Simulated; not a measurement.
# ZrMn2: a trial structure relaxed, part 3 of 3

Where does ZrMn2 go from the start given, structure listed in a database for this formula (P6_3/mmc, No. 194)?

DFT PBE, scalar-relativistic, plane waves, PAW. Earlier steps stand in the parts before.

### Step 4. The relaxation

input.yaml reads:

```yaml
crystal:
  lattice:
    - [4.9292239626, 0.0, 0.0]
    - [-2.4646119813, 4.2688331726, 0.0]
    - [0.0, 0.0, 8.213122669]
  atoms:
    - { symbol: Zr, position: [0.3333333333, 0.6666666667, 0.0641213273], spin: -0.17 }
    - { symbol: Zr, position: [0.6666666667, 0.3333333333, 0.5641213273], spin: -0.17 }
    - { symbol: Zr, position: [0.6666666667, 0.3333333333, 0.9358786727], spin: -0.17 }
    - { symbol: Zr, position: [0.3333333333, 0.6666666667, 0.4358786727], spin: -0.17 }
    - { symbol: Mn, position: [0.0, 0.0, 0.5], spin: 0.89 }
    - { symbol: Mn, position: [0.0, 0.0, 0.0], spin: 0.89 }
    - { symbol: Mn, position: [0.1699001141, 0.3398002281, 0.75], spin: 0.89 }
    - { symbol: Mn, position: [0.8300998859, 0.1699001141, 0.25], spin: 0.89 }
    - { symbol: Mn, position: [0.8300998859, 0.6601997719, 0.25], spin: 0.89 }
    - { symbol: Mn, position: [0.1699001141, 0.8300998859, 0.75], spin: 0.89 }
    - { symbol: Mn, position: [0.6601997719, 0.8300998859, 0.75], spin: 0.89 }
    - { symbol: Mn, position: [0.3398002281, 0.1699001141, 0.25], spin: 0.89 }
basis:
  ecutwfc: 420
kpoints:
  mp_grid: { grid: [12, 12, 6] }
hamiltonian:
  xc: pbe
scf:
  occupations: { method: gaussian, width: 0.1 }
output:
  forces: true
  stress: true
  eigenvalues: true
  populations: true
magnetization:
  spin_polarized: true
relax:
  adjacent_minimum: "off"
  f_tol: 0.01
  max_steps: 80
  cell: { stress_tol: 0.05 }
```

Launch:

```console
> dft run input.yaml --threads 1 --pin off --max-ram 2560MiB --backend cpu --events-out ev --progress --plain --runs-dir out
```

Standard output:

```text
Warning: RAYON_NUM_THREADS=1 ignored (pool sized by the plan → 1); use --threads N
Engine: dft, aarch64-unknown-linux-gnu
Pseudopotentials: kind: paw
Pseudopotential: Zr, paw, valence charge 12, recommended cutoff 420 eV (normal), Zr.paw
Pseudopotential: Mn, paw, valence charge 15, recommended cutoff 420 eV (normal), Mn.paw
Functional definition: PBE
  parameter kappa = 0.804
  parameter beta = 0.06672455060314922
  exchange = pbe_x(kappa = kappa, mu = beta*pi^2/3)
  correlation = pbe_c(beta = beta)
Crystal: 12 atoms, lattice volume = 172.821 Å³
Basis set: ecut = 420 eV, 3369 PW (Γ), exchange–correlation on 72×72×120 points (8 copies of the dense FFT grid, shifted against one another)
Bands: 106, of which v1, the nominal top of the filled ones, is band 84 counted from 1 (83 counted from 0)
Symmetry: 24 space group operations
Space group: P63/mmc (ITA 194), of the structure as read, at distance tolerance 5.6e-5 Å
Magnetic group: BNS 194.263 (UNI 1493), of the structure as read, at distance tolerance 5.6e-5 Å
k-points: 76 of 864
Non-local potential: Zr, projectors of the file, l = 0: 3, l = 1: 2, l = 2: 2, l = 3: 2
Non-local potential: Mn, projectors of the file, l = 0: 3, l = 1: 2, l = 2: 3, l = 3: 1
PAW form: soft (Blöchl's): semilocal exchange-correlation on the pseudo side does not see the compensation charge
PAW one-centre angular grid: Zr, 590 points (default); XC on 64 Gauss nodes
PAW one-centre angular grid: Mn, 590 points (default); XC on 64 Gauss nodes
Initial density: superposition of atomic densities (chi_scale 0.1, normalization cell)
Starting moments: Σ|m| = 7.8 μB on 12 of 12 sites
Initial wavefunctions: pseudopotential atomic-orbital guess
Functional: x = pbe(κ = 0.804, μ = 0.2195149727645171), c = pbe(β = 0.06672455060314922)
SCF iter   1: F=—  HF=-47933.350164 eV  |F-HF|=—  |Δ(HF+E_count)|=         —  Δρ=6.56e-2 (↑6.56e-2 ↓5.15e-2)  dr2=1.74e1  dr2_m=1.70e-1  M=5.044 μB ∫|m|=6.384 μB  β_m=0.30  ethr=3.10e-3  ⟨swp⟩=5.1  Hψ=49525  notcnv=0
Mixer restart at iter 1: flushing history
preconditioner: auto → Kerker (q_TF=auto, 2.715 Å⁻¹)  [metal: Δε(μ)=0.001 eV  Ē_g=9.923 eV  σ=0.100 eV  W_gap=0.00  n_scr=54 (ndim 8)  ℏωp=27.7 eV  f_vac=0.000  D(μ)=13.64/eV (n_scr^D=146)]
spin=Collinear: Kerker preconditioning applied to the charge; magnetization (m = ρ↑ − ρ↓) channel mixes plain (no charge-response kernel on spin).
SCF iter   2: F=—  HF=-47923.982237 eV  |F-HF|=—  |Δ(HF+E_count)|=    9.37e0  Δρ=2.00e-2 (↑2.00e-2 ↓2.00e-2)  dr2=3.60e0  dr2_m=4.35e-2  M=5.207 μB ∫|m|=6.677 μB  β_m=0.34  ethr=3.10e-3  ⟨swp⟩=2.9  Hψ=26482  notcnv=0  defer=1884
SCF iter   3: F=—  HF=-47925.092830 eV  |F-HF|=—  |Δ(HF+E_count)|=    1.11e0  Δρ=1.53e-2 (↑1.42e-2 ↓1.53e-2)  dr2=3.30e0  dr2_m=2.32e-2  M=5.171 μB ∫|m|=6.744 μB  β_m=0.67  ethr=2.15e-3  ⟨swp⟩=2.0  Hψ=17286  notcnv=0  defer=1885
SCF iter   4: F=—  HF=-47928.401007 eV  |F-HF|=—  |Δ(HF+E_count)|=    3.31e0  Δρ=7.83e-3 (↑7.83e-3 ↓6.74e-3)  dr2=7.71e-1  dr2_m=3.60e-3  M=4.949 μB ∫|m|=6.808 μB  β_m=0.80  ethr=1.97e-3  ⟨swp⟩=3.2  Hψ=28164  notcnv=0  defer=1885
SCF iter   5: F=—  HF=-47928.272668 eV  |F-HF|=—  |Δ(HF+E_count)|=   1.28e-1  Δρ=7.35e-3 (↑7.35e-3 ↓6.38e-3)  dr2=3.07e-1  dr2_m=2.80e-3  M=4.891 μB ∫|m|=6.802 μB  β_m=0.90  ethr=4.59e-4  ⟨swp⟩=2.4  Hψ=23909  notcnv=0  defer=1838
SCF iter   6: F=—  HF=-47928.371876 eV  |F-HF|=—  |Δ(HF+E_count)|=   9.92e-2  Δρ=4.73e-3 (↑4.22e-3 ↓4.73e-3)  dr2=1.41e-1  dr2_m=1.04e-3  M=4.909 μB ∫|m|=6.845 μB  β_m=0.74  ethr=1.83e-4  ⟨swp⟩=2.0  Hψ=22247  notcnv=0  defer=1838
SCF iter   7: F=—  HF=-47928.394621 eV  |F-HF|=—  |Δ(HF+E_count)|=         —  Δρ=6.73e-3 (↑6.73e-3 ↓6.12e-3)  dr2=5.67e-3  dr2_m=6.45e-2  M=4.984 μB ∫|m|=6.944 μB  β_m=0.74  ethr=8.37e-5  ⟨swp⟩=2.0  Hψ=22471  notcnv=0  defer=1838
Mixer restart at iter 7: flushing history
SCF iter   8: F=—  HF=-47928.395929 eV  |F-HF|=—  |Δ(HF+E_count)|=   1.31e-3  Δρ=4.95e-3 (↑4.43e-3 ↓4.95e-3)  dr2=2.33e-3  dr2_m=3.42e-2  M=5.033 μB ∫|m|=7.015 μB  β_m=0.75  ethr=3.38e-6  ⟨swp⟩=2.0  Hψ=25393  notcnv=0  defer=1836
SCF iter   9: F=—  HF=-47928.404704 eV  |F-HF|=—  |Δ(HF+E_count)|=   8.78e-3  Δρ=6.23e-3 (↑6.23e-3 ↓2.56e-3)  dr2=4.54e-2  dr2_m=2.23e-2  M=5.027 μB ∫|m|=7.022 μB  β_m=0.38  ethr=1.39e-6  ⟨swp⟩=2.6  Hψ=31816  notcnv=0  defer=1831
SCF iter  10: F=—  HF=-47928.396855 eV  |F-HF|=—  |Δ(HF+E_count)|=   7.85e-3  Δρ=1.55e-3 (↑1.41e-3 ↓1.55e-3)  dr2=5.67e-4  dr2_m=3.41e-3  M=5.087 μB ∫|m|=7.103 μB  β_m=0.76  ethr=1.39e-6  ⟨swp⟩=2.4  Hψ=31391  notcnv=0  defer=1790
SCF iter  11: F=—  HF=-47928.397179 eV  |F-HF|=—  |Δ(HF+E_count)|=   3.24e-4  Δρ=3.64e-4 (↑2.50e-4 ↓3.64e-4)  dr2=7.84e-4  dr2_m=3.66e-5  M=5.108 μB ∫|m|=7.131 μB  β_m=0.86  ethr=3.38e-7  ⟨swp⟩=2.1  Hψ=29115  notcnv=0  defer=1744
SCF iter  12: F=—  HF=-47928.397210 eV  |F-HF|=—  |Δ(HF+E_count)|=   3.07e-5  Δρ=5.83e-4 (↑5.83e-4 ↓1.06e-4)  dr2=4.69e-4  dr2_m=1.27e-4  M=5.091 μB ∫|m|=7.103 μB  β_m=0.70  ethr=3.38e-7  ⟨swp⟩=2.0  Hψ=28844  notcnv=0  defer=1744
SCF iter  13: F=—  HF=-47928.397152 eV  |F-HF|=—  |Δ(HF+E_count)|=   5.82e-5  Δρ=2.92e-4 (↑2.92e-4 ↓8.71e-5)  dr2=2.39e-4  dr2_m=1.99e-5  M=5.090 μB ∫|m|=7.099 μB  β_m=0.85  ethr=2.79e-7  ⟨swp⟩=2.0  Hψ=22151  notcnv=0  defer=1742
SCF iter  14: F=—  HF=-47928.397200 eV  |F-HF|=—  |Δ(HF+E_count)|=   4.89e-5  Δρ=1.52e-4 (↑1.52e-4 ↓3.55e-5)  dr2=3.45e-5  dr2_m=1.20e-5  M=5.090 μB ∫|m|=7.097 μB  β_m=0.92  ethr=1.42e-7  ⟨swp⟩=2.0  Hψ=21237  notcnv=0  defer=1742
SCF iter  15: F=—  HF=-47928.397193 eV  |F-HF|=—  |Δ(HF+E_count)|=   7.38e-6  Δρ=5.46e-5 (↑3.54e-5 ↓5.46e-5)  dr2=1.36e-5  dr2_m=2.12e-7  M=5.086 μB ∫|m|=7.087 μB  β_m=0.96  ethr=2.06e-8  ⟨swp⟩=2.0  Hψ=21774  notcnv=0  defer=1742
SCF iter  16: F=—  HF=-47928.397198 eV  |F-HF|=—  |Δ(HF+E_count)|=   4.79e-6  Δρ=2.18e-5 (↑2.18e-5 ↓2.03e-5)  dr2=1.39e-6  dr2_m=3.82e-7  M=5.087 μB ∫|m|=7.088 μB  β_m=0.98  ethr=8.10e-9  ⟨swp⟩=2.0  Hψ=21410  notcnv=0  defer=1742
SCF iter  17: F=—  HF=-47928.397198 eV  |F-HF|=—  |Δ(HF+E_count)|=   2.50e-7  Δρ=1.00e-5 (↑1.00e-5 ↓2.54e-6)  dr2=1.36e-7  dr2_m=5.23e-8  M=5.086 μB ∫|m|=7.086 μB  β_m=0.99  ethr=8.25e-10  ⟨swp⟩=2.0  Hψ=20776  notcnv=0  defer=1742
SCF iter  18: F=—  HF=-47928.397198 eV  |F-HF|=—  |Δ(HF+E_count)|=   2.34e-8  Δρ=1.92e-6 (↑1.75e-6 ↓1.92e-6)  dr2=2.05e-8  dr2_m=8.74e-10  M=5.086 μB ∫|m|=7.085 μB  β_m=1.00  ethr=8.11e-11  ⟨swp⟩=2.0  Hψ=22674  notcnv=0  defer=1742
SCF iter  19: F=-47928.397198 eV  HF=-47928.397198 eV  |F-HF|=7.84e-8  |Δ(HF+E_count)|=   5.67e-9  Δρ=3.17e-6 (↑3.17e-6 ↓2.87e-6)  dr2=8.12e-8  dr2_m=2.52e-10  M=5.086 μB ∫|m|=7.085 μB  ethr=1.22e-11  ⟨swp⟩=8.0  Hψ=56010  notcnv=0
SCF 1 converged in 19 iterations: F = -47928.397198 eV  dr2 = 8.12e-8
relax step   1: F+E_penalty+E_count = -47928.39719804 eV  Δ(F+E_penalty+E_count) = +0.000e0 eV  max|allowed force component| = 4.102e-2 eV/Å  Δτ_max = 0.0000 Å  P = -0.409 GPa  Ω = 172.821 Å³  (19 SCF iters, dr2 threshold 1.00e-7 eV, accepted)
[... 19 lines left out ...]
relax step   2: F+E_penalty+E_count = -47928.39670866 eV  Δ(F+E_penalty+E_count) = +4.894e-4 eV  max|allowed force component| = 1.083e-1 eV/Å  Δτ_max = 0.0107 Å  P = +0.042 GPa  Ω = 172.326 Å³  energy of the carried Pulay correction = +1.194e-4 eV  (11 SCF iters, dr2 threshold 7.70e-7 eV, rejected (line search))
[... 20 lines left out ...]
relax step   3: F+E_penalty+E_count = -47928.39839678 eV  Δ(F+E_penalty+E_count) = -1.199e-3 eV  max|allowed force component| = 1.508e-2 eV/Å  Δτ_max = 0.0036 Å  P = -0.049 GPa  Ω = 172.450 Å³  energy of the carried Pulay correction = +8.950e-5 eV  (15 SCF iters, accepted)
[... 17 lines left out ...]
relax step   4: F+E_penalty+E_count = -47928.39849343 eV  Δ(F+E_penalty+E_count) = -9.665e-5 eV  max|allowed force component| = 3.031e-3 eV/Å  Δτ_max = 0.0012 Å  P = -0.017 GPa  Ω = 172.431 Å³  energy of the carried Pulay correction = +9.413e-5 eV  (11 SCF iters, dr2 threshold 1.73e-8 eV, accepted)
[... 13 lines left out ...]
relax step   5: F+E_penalty+E_count = -47928.39840580 eV  Δ(F+E_penalty+E_count) = +8.763e-5 eV  max|allowed force component| = 3.026e-3 eV/Å  Δτ_max = 0.0000 Å  P = -0.017 GPa  Ω = 172.431 Å³  stress off target by 2.84e-2 GPa  SCF on the basis re-selected at this cell (its energy is not comparable with the rows above)  (7 SCF iters)
basis re-selected at this cell: Δ(F+E_penalty+E_count) = +8.763e-5 eV, ΔP = -0.000 GPa vs the last step (what re-selecting the basis moved, of the pressure what is left beyond the Pulay correction that the steps carried, after the strain that the cell walked since its last selection, with what the two solves' SCF thresholds leave and, on support functions, any second-order correction that the steps lacked; it is no measure of the basis error at this ecutwfc). This SCF's stress stands 2.84e-2 GPa from its target on what of the cell is left free (relax.cell.stress_tol is 5.00e-2 GPa) and its largest allowed force component is 3.03e-3 eV/Å (relax.f_tol is 1.00e-2 eV/Å): within both
SCF converged after 7 iterations
Magnetization: 5.0394 μB (86.5197 up, 81.4803 down)
Absolute magnetization: 7.0126 μB (∫|ρ↑−ρ↓|, with the PAW one-centre terms)
Spin contamination: 0.3553 ħ² per cell (⟨S²⟩ above its minimum at these occupations)
Per-site moments (μB) at R_I (Å): [(-0.13834392615781926, 1.1919519655708897), (-0.13834392615781962, 1.1919519655708894), (-0.13834392615781943, 1.1919519655708894), (-0.1383439261578193, 1.1919519655708897), (1.261446082806613, 1.0365425041885175), (1.261446082806613, 1.0365425041885175), (0.5578705553127727, 0.9968504913457065), (0.5578705553127729, 0.9968504913457068), (0.5578705553127727, 0.9968504913457066), (0.5578705553127726, 0.9968504913457065), (0.5578705553127723, 0.9968504913457065), (0.5578705553127722, 0.9968504913457066)]
Free energy (F): -47928.398406 eV
Harris-Foulkes:  -47928.398406 eV  (|F-HF|=1.24e-10)
Internal energy: -47928.326460 eV  (E = F + TS)
E sigma→0 (E₀):  -47928.362433 eV
Entropy (-TS):   -0.071945 eV (-5.995 meV/atom)
Fermi energy:    17.561047 eV
--- Per-component energies (eV) ---
  E_band       = -1772.306517
  E_kinetic    = 3796.666558
  E_local      = -17524.666837  (includes V_loc(G=0)·N_el)
  E_nonlocal   = 2214.058905
  E_hartree    = 7180.460407
  E_xc         = -1573.167616
  E_vxc        = -1950.874731  (∫ρ·V_xc dr)
  E_paw        = -22188.698687  (= ΣΔE_a)
  E_vpaw       = -2668.412671  (= ΣTr[D̂ρ^β])
  E_aug_tail   = 0.000029  (compensation charges beyond the density's cutoff)
  E_ewald      = -19832.979218
  E_smearing   = -0.071945  (= −TS)
  E_closure    = -0.000000  (closes the sum)
  Σ components = -47928.398406   (vs F -47928.398406, Δ=0.00e0)
--- Forces (eV/Å), atoms counted from 1 ---
  atom   1  Zr    -0.00000000    -0.00000000     0.00004854
  atom   2  Zr     0.00000000     0.00000000     0.00004854
  atom   3  Zr     0.00000000    -0.00000000    -0.00004854
  atom   4  Zr     0.00000000     0.00000000    -0.00004854
  atom   5  Mn    -0.00000000     0.00000000     0.00000000
  atom   6  Mn    -0.00000000     0.00000000     0.00000000
  atom   7  Mn    -0.00000000     0.00302645     0.00000000
  atom   8  Mn    -0.00262098     0.00151322     0.00000000
  atom   9  Mn    -0.00000000    -0.00302645    -0.00000000
  atom  10  Mn     0.00262098    -0.00151322    -0.00000000
  atom  11  Mn    -0.00262098    -0.00151322     0.00000000
  atom  12  Mn     0.00262098     0.00151322    -0.00000000
  max |Σ_I F_I| component: 2.17e-17 eV/Å
--- Stress (GPa, compression-positive) ---
       -0.011114      -0.000000       0.000000
       -0.000000      -0.011114       0.000000
        0.000000       0.000000      -0.028387
  P = ⅓ Tr σ = -0.0169 GPa (-0.169 kbar)
--- Band table (eV; the first three rows and the last of 152) ---
  k-point 0 ↑: bands = ["-62.0584", "-62.0517", "-61.8544", "-61.8476", "-61.7699", "-61.7699", "-61.7699", "-61.7699", "-31.0431", "-30.9339", "-30.9237", "-30.8156", "-30.8156", "-30.7997", "-30.7997", "-30.7517", "-30.7142", "-30.7115", "-30.6709", "-30.6709", "-30.6531", "-30.6531", "-30.5755", "-30.5357", "-30.4902", "-30.4902", "-30.4824", "-30.4617", "-30.4531", "-30.4531", "-30.3744", "-30.3744", "-30.3498", "-30.3498", "-30.3468", "-30.3468", "-8.9837", "-8.9837", "-8.9486", "-8.9445", "-8.9445", "-8.9429", "-8.5576", "-8.5382", "-8.5109", "-8.5109", "-8.4670", "-8.4670", "10.4893", "12.4793", "13.0745", "13.5320", "14.0561", "14.0561", "14.0617", "14.1049", "14.2339", "14.2339", "14.6994", "14.7745", "14.9948", "14.9948", "15.3028", "15.3028", "15.3981", "15.3981", "15.4476", "15.6791", "15.6791", "15.7902", "15.7902", "16.3323", "16.3323", "16.3491", "16.6574", "16.6574", "17.1156", "17.1811", "17.1811", "17.2070", "17.2070", "17.4527", "17.4626", "17.4626", "17.6061", "17.6205", "17.6205", "17.6740", "17.8386", "17.8386", "17.8407", "17.9938", "17.9938", "18.3431", "18.3431", "18.5204", "18.5793", "18.5793", "19.1735", "19.1735", "19.3266", "19.3269", "19.7234", "19.7234", "19.7649", "19.7649"]
[... 3 lines left out ...]
--- Relaxed structure (4 steps of the walk, 3 accepted, 1 SCFs on fresh bases) ---
  F+E_penalty+E_count = -47928.39840580 eV   max|allowed force component| = 3.026e-3 eV/Å   (the final SCF, on the basis selected at the relaxed cell)
  cell:  # Å, volume = 172.4311 Å³
    - [4.921815721752792, 1.8072999389582953e-33, 6.861694077650961e-20]
    - [-2.460907860876396, 4.262417447783561, -3.430847038825481e-20]
    - [1.1433023860184402e-19, 0.0, 8.219287583202679]
  atoms:
    - { symbol: Zr, position: [0.3333333333333333, 0.6666666666666667, 0.06379228322701] }
    - { symbol: Zr, position: [0.6666666666666666, 0.3333333333333333, 0.5637922832270098] }
    - { symbol: Zr, position: [0.6666666666666666, 0.3333333333333333, 0.9362077167729901] }
    - { symbol: Zr, position: [0.3333333333333333, 0.6666666666666667, 0.43620771677299] }
    - { symbol: Mn, position: [-9.693873913982828e-21, -1.0582538294171601e-21, 0.49999999999999994] }
    - { symbol: Mn, position: [-9.69387391398283e-21, -1.0582538294171601e-21, 1.3200852053236319e-20] }
    - { symbol: Mn, position: [0.1696669556950588, 0.3393339113901176, 0.7499999999999999] }
    - { symbol: Mn, position: [0.830333044304941, 0.1696669556950588, 0.24999999999999997] }
    - { symbol: Mn, position: [0.8303330443049409, 0.6606660886098824, 0.24999999999999997] }
    - { symbol: Mn, position: [0.16966695569505888, 0.8303330443049411, 0.7499999999999999] }
    - { symbol: Mn, position: [0.6606660886098824, 0.8303330443049411, 0.7499999999999999] }
    - { symbol: Mn, position: [0.3393339113901175, 0.1696669556950588, 0.24999999999999997] }
--- Löwdin populations: 12 sites ---
  site symbol       q [e]    m [muB]
     0     Zr     11.9832    -0.2526
     1     Zr     11.9832    -0.2526
     2     Zr     11.9832    -0.2526
     3     Zr     11.9832    -0.2526
     4     Mn     14.7625     1.3464
     5     Mn     14.7625     1.3464
     6     Mn     14.8135     0.5884
     7     Mn     14.8135     0.5884
     8     Mn     14.8135     0.5884
     9     Mn     14.8135     0.5884
    10     Mn     14.8135     0.5884
    11     Mn     14.8135     0.5884
  spilling = 0.009888 (of n_electrons = 168.000000)
```

It took 26 min on 1 thread of Arm Neoverse V1, shared host; peak memory 1.9 GiB.

Step by step:

| step | energy from step 1 (eV/cell) | largest force component (eV/Å) | pressure (GPa) | volume (Å³) |
| --- | --- | --- | --- | --- |
| 1 | 0.0000 | 0.0410 | -0.41 | 172.82 |
| 2 | 0.0005 | 0.1083 | 0.04 | 172.33 |
| 3 | -0.0012 | 0.0151 | -0.05 | 172.45 |
| 4 | -0.0013 | 0.0030 | -0.02 | 172.43 |
| 5 | -0.0012 | 0.0030 | -0.02 | 172.43 |

Step 1 is the start. Step 5 repeats the geometry before it on a plane-wave basis chosen anew for that cell, so its energy need not be comparable with the rows above. Step 2 was tried and not accepted.

|  | before | after | change |
| --- | --- | --- | --- |
| a (Å) | 4.929 | 4.922 | -0.2 % |
| b (Å) | 4.929 | 4.922 | -0.2 % |
| c (Å) | 8.213 | 8.219 | +0.1 % |
| volume (Å³/atom) | 14.40 | 14.37 | -0.2 % |
| shortest distance (Å) | 2.417 | 2.417 | 0.0 % |
| space group (0.01 Å) | P6_3/mmc | P6_3/mmc | same |

Forces and stress were held to the start's 24 operations: a distortion of lower symmetry was not tested.

By site:

| atom | moment in the atom's sphere (μB) | Löwdin electrons |
| --- | --- | --- |
| Zr1 | -0.14 | 11.98 |
| Zr2 | -0.14 | 11.98 |
| Zr3 | -0.14 | 11.98 |
| Zr4 | -0.14 | 11.98 |
| Mn5 | 1.26 | 14.76 |
| Mn6 | 1.26 | 14.76 |
| Mn7 | 0.56 | 14.81 |
| Mn8 | 0.56 | 14.81 |
| Mn9 | 0.56 | 14.81 |
| Mn10 | 0.56 | 14.81 |
| Mn11 | 0.56 | 14.81 |
| Mn12 | 0.56 | 14.81 |

The Löwdin counts miss 1.66 of the 168 electrons, which the atomic orbitals do not span, so they are no charges.

### Step 5. Results

This closing draws on all 3 parts. Changes of volume or cell count from the first structure of part 1.

Formation energies count from the elements, computed with the same settings in runs not shown here.

```
                          quantity                                                                       value
                              cell  a = 4.922 Å, b = 4.922 Å, c = 8.219 Å, α = 90.00°, β = 90.00°, γ = 120.00°
                       space group                                                          P6_3/mmc (No. 194)
                            volume                                                               14.37 Å³/atom
                   gap on the mesh                                                                none (metal)
formation energy from the elements                                                              -0.179 eV/atom
                    largest moment                                                                     1.26 μB
```

**Reading.** The space group stayed P6_3/mmc, and from the first guess the volume went from 17.18 to 14.37 Å³/atom. With -0.18 eV/atom it lies under the elements, which doesn't yet make it stable against other compounds of them.
